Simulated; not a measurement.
# The first electron to leave Al⁺

Al⁺ stands in [Ne] 3s2. From which sub-shell is an electron easiest to take? Each removal is a run of its own. The parent's configuration is the lowest that an earlier search found at this level.

Method: scalar-relativistic Kohn-Sham, PBEsol, spin-polarised, spherical densities, finite nucleus; open shells are filled with parallel spins first. Code: a radial shooting solver on a logarithmic mesh, Libxc functionals.

1 further run of the same task is left out (set aside as unsound or not needed).

**Experimental background.**

From NIST: ionisation energy of Al⁺ 18.8285 eV.

The runs below are set against these values where they give the same quantity.

## 1. The atom as given

- element: aluminium (Z = 13)
- charge: +1
- electrons: 12
- configuration: [Ne] 3s2
- nuclear rms radius: 3.061 fm

Outer shells as boxes (Hund's rule):

Al⁺
```
[Ne] core
3s [↑↓]
```

In the logs a row gives level, spin channel, occupation and eigenvalue; Etot, Ekin, Encl (electron-nucleus), Eh (Hartree) and Exc are energies, all in hartree; err is the last residual, it the number of iterations.

## 2. The parent, Al⁺

The parent was computed earlier with the same settings: E = -241.985204 hartree. Its outer levels (eV):

| level | occupation | energy (eV) |
| --- | --- | --- |
| 1s | 2 | -1516.3 |
| 2s | 2 | -116.18 |
| 2p | 6 | -77.885 |
| 3s | 2 | -14.774 |

## 3. Remove 3s: [Ne] 3s1

The run's settings:

```text
Z 13
configuration [Ne] 3s1
relativity scalar-relativistic
functional pbe_sol,pbe_sol
spin polarised
nucleus finite rms 3.061 fm
c 137.035999084
```

Standard output:

```text
1s      1   1.0000         -56.18666535
2s      1   1.0000          -4.72069917
2p      1   3.0000          -3.31352922
3s      1   1.0000          -0.89833997
1s      2   1.0000         -56.18176997
2s      2   1.0000          -4.71266734
2p      2   3.0000          -3.30496786
3s      2   0.0000          -0.80846072
Etot -241.29917275936955
Ekin 241.721115699671
Encl -569.5819139581847
Eh 104.05707253086206
Exc -17.49544703171793
err 1.8074799531920795e-09
it 15
```

E − E(parent) = 18.668 eV.

## 4. Remove 2p: [He] 2s2 2p5 3s2

Changes since step 3:

```diff
@@ -1,3 +1,3 @@
 Z 13
-configuration [Ne] 3s1
+configuration [He] 2s2 2p5 3s2
 relativity scalar-relativistic
```

Standard output:

```text
1s      1   1.0000         -57.17708700
2s      1   1.0000          -5.40169036
2p      1   3.0000          -4.02819512
3s      1   1.0000          -1.01067123
1s      2   1.0000         -57.12134497
2s      2   1.0000          -5.29694738
2p      2   2.0000          -3.91252029
3s      2   1.0000          -1.00191461
Etot -238.6075648623642
Ekin 239.05018149867496
Encl -557.6682388463836
Eh 96.75815582993329
Exc -16.747663344588887
err 2.0320862018324803e-09
it 13
```

E − E(parent) = 91.910 eV.

## 5. Remove 2s: [He] 2s1 2p6 3s2

Changes since step 4:

```diff
@@ -1,3 +1,3 @@
 Z 13
-configuration [He] 2s2 2p5 3s2
+configuration [He] 2s1 2p6 3s2
 relativity scalar-relativistic
```

Standard output:

```text
1s      1   1.0000         -57.09681426
2s      1   1.0000          -5.38180009
2p      1   3.0000          -3.98803083
3s      1   1.0000          -1.00964127
1s      2   1.0000         -57.03502334
2s      2   0.0000          -5.26565468
2p      2   3.0000          -3.88260154
3s      2   1.0000          -1.00120483
Etot -237.22388286480594
Ekin 237.644815657601
Encl -555.3116959978066
Eh 97.15443814065046
Exc -16.71144066525077
err 1.2346095519831537e-09
it 15
```

E − E(parent) = 129.56 eV.

## 6. Remove 1s: 1s1 2s2 2p6 3s2

Changes since step 5:

```diff
@@ -1,3 +1,3 @@
 Z 13
-configuration [He] 2s1 2p6 3s2
+configuration 1s1 2s2 2p6 3s2
 relativity scalar-relativistic
```

Standard output:

```text
1s      1   1.0000         -61.74217903
2s      1   1.0000          -5.68208465
2p      1   3.0000          -4.36393504
3s      1   1.0000          -1.03120314
1s      2   0.0000         -59.40503399
2s      2   1.0000          -5.56851218
2p      2   3.0000          -4.28371836
3s      2   1.0000          -1.02009140
Etot -184.1749566603854
Ekin 184.34053322050127
Encl -441.44688462303066
Eh 87.70496857154271
Exc -14.773573829398682
err 1.0321161703974008e-09
it 20
```

E − E(parent) = 1573.1 eV.

## 7. Ion rearranged (move 3s to 3p after a removal): [Ne] 3p1

Changes since step 6:

```diff
@@ -1,3 +1,3 @@
 Z 13
-configuration 1s1 2s2 2p6 3s2
+configuration [Ne] 3p1
 relativity scalar-relativistic
```

Standard output:

```text
1s      1   1.0000         -56.24221035
2s      1   1.0000          -4.77540742
2p      1   3.0000          -3.36790232
3p      1   1.0000          -0.67839242
1s      2   1.0000         -56.23864260
2s      2   1.0000          -4.76989528
2p      2   3.0000          -3.36089849
3p      2   0.0000          -0.58614908
Etot -241.05724252423676
Ekin 241.47920136829475
Encl -568.5502055400119
Eh 103.46600816898362
Exc -17.452246521503213
err 1.5953383988042688e-09
it 14
```

E − E(parent) = 25.251 eV.

## 8. What came out

| case | final configuration | Δ-SCF (eV) | −ε of the level emptied (eV) |
| --- | --- | --- | --- |
| remove 3s | [Ne] 3s1 | 18.668 | 14.774 |
| ion rearranged (move 3s to 3p after a removal) | [Ne] 3p1 | 25.251 | - |
| remove 2p | [He] 2s2 2p5 3s2 | 91.910 | 77.885 |
| remove 2s | [He] 2s1 2p6 3s2 | 129.56 | 116.18 |
| remove 1s | 1s1 2s2 2p6 3s2 | 1573.1 | 1516.3 |

**Reading.** Removal from 3s costs least (18.668 eV), ahead of 2p (91.910 eV). 3s is also the highest occupied level of the parent. NIST lists 18.829 eV (measured), between the same two configurations. 

Cost: 6 timed runs behind this needed 0.13 to 0.17 s of wall time each (median 0.13 s), on one thread (processor not recorded).
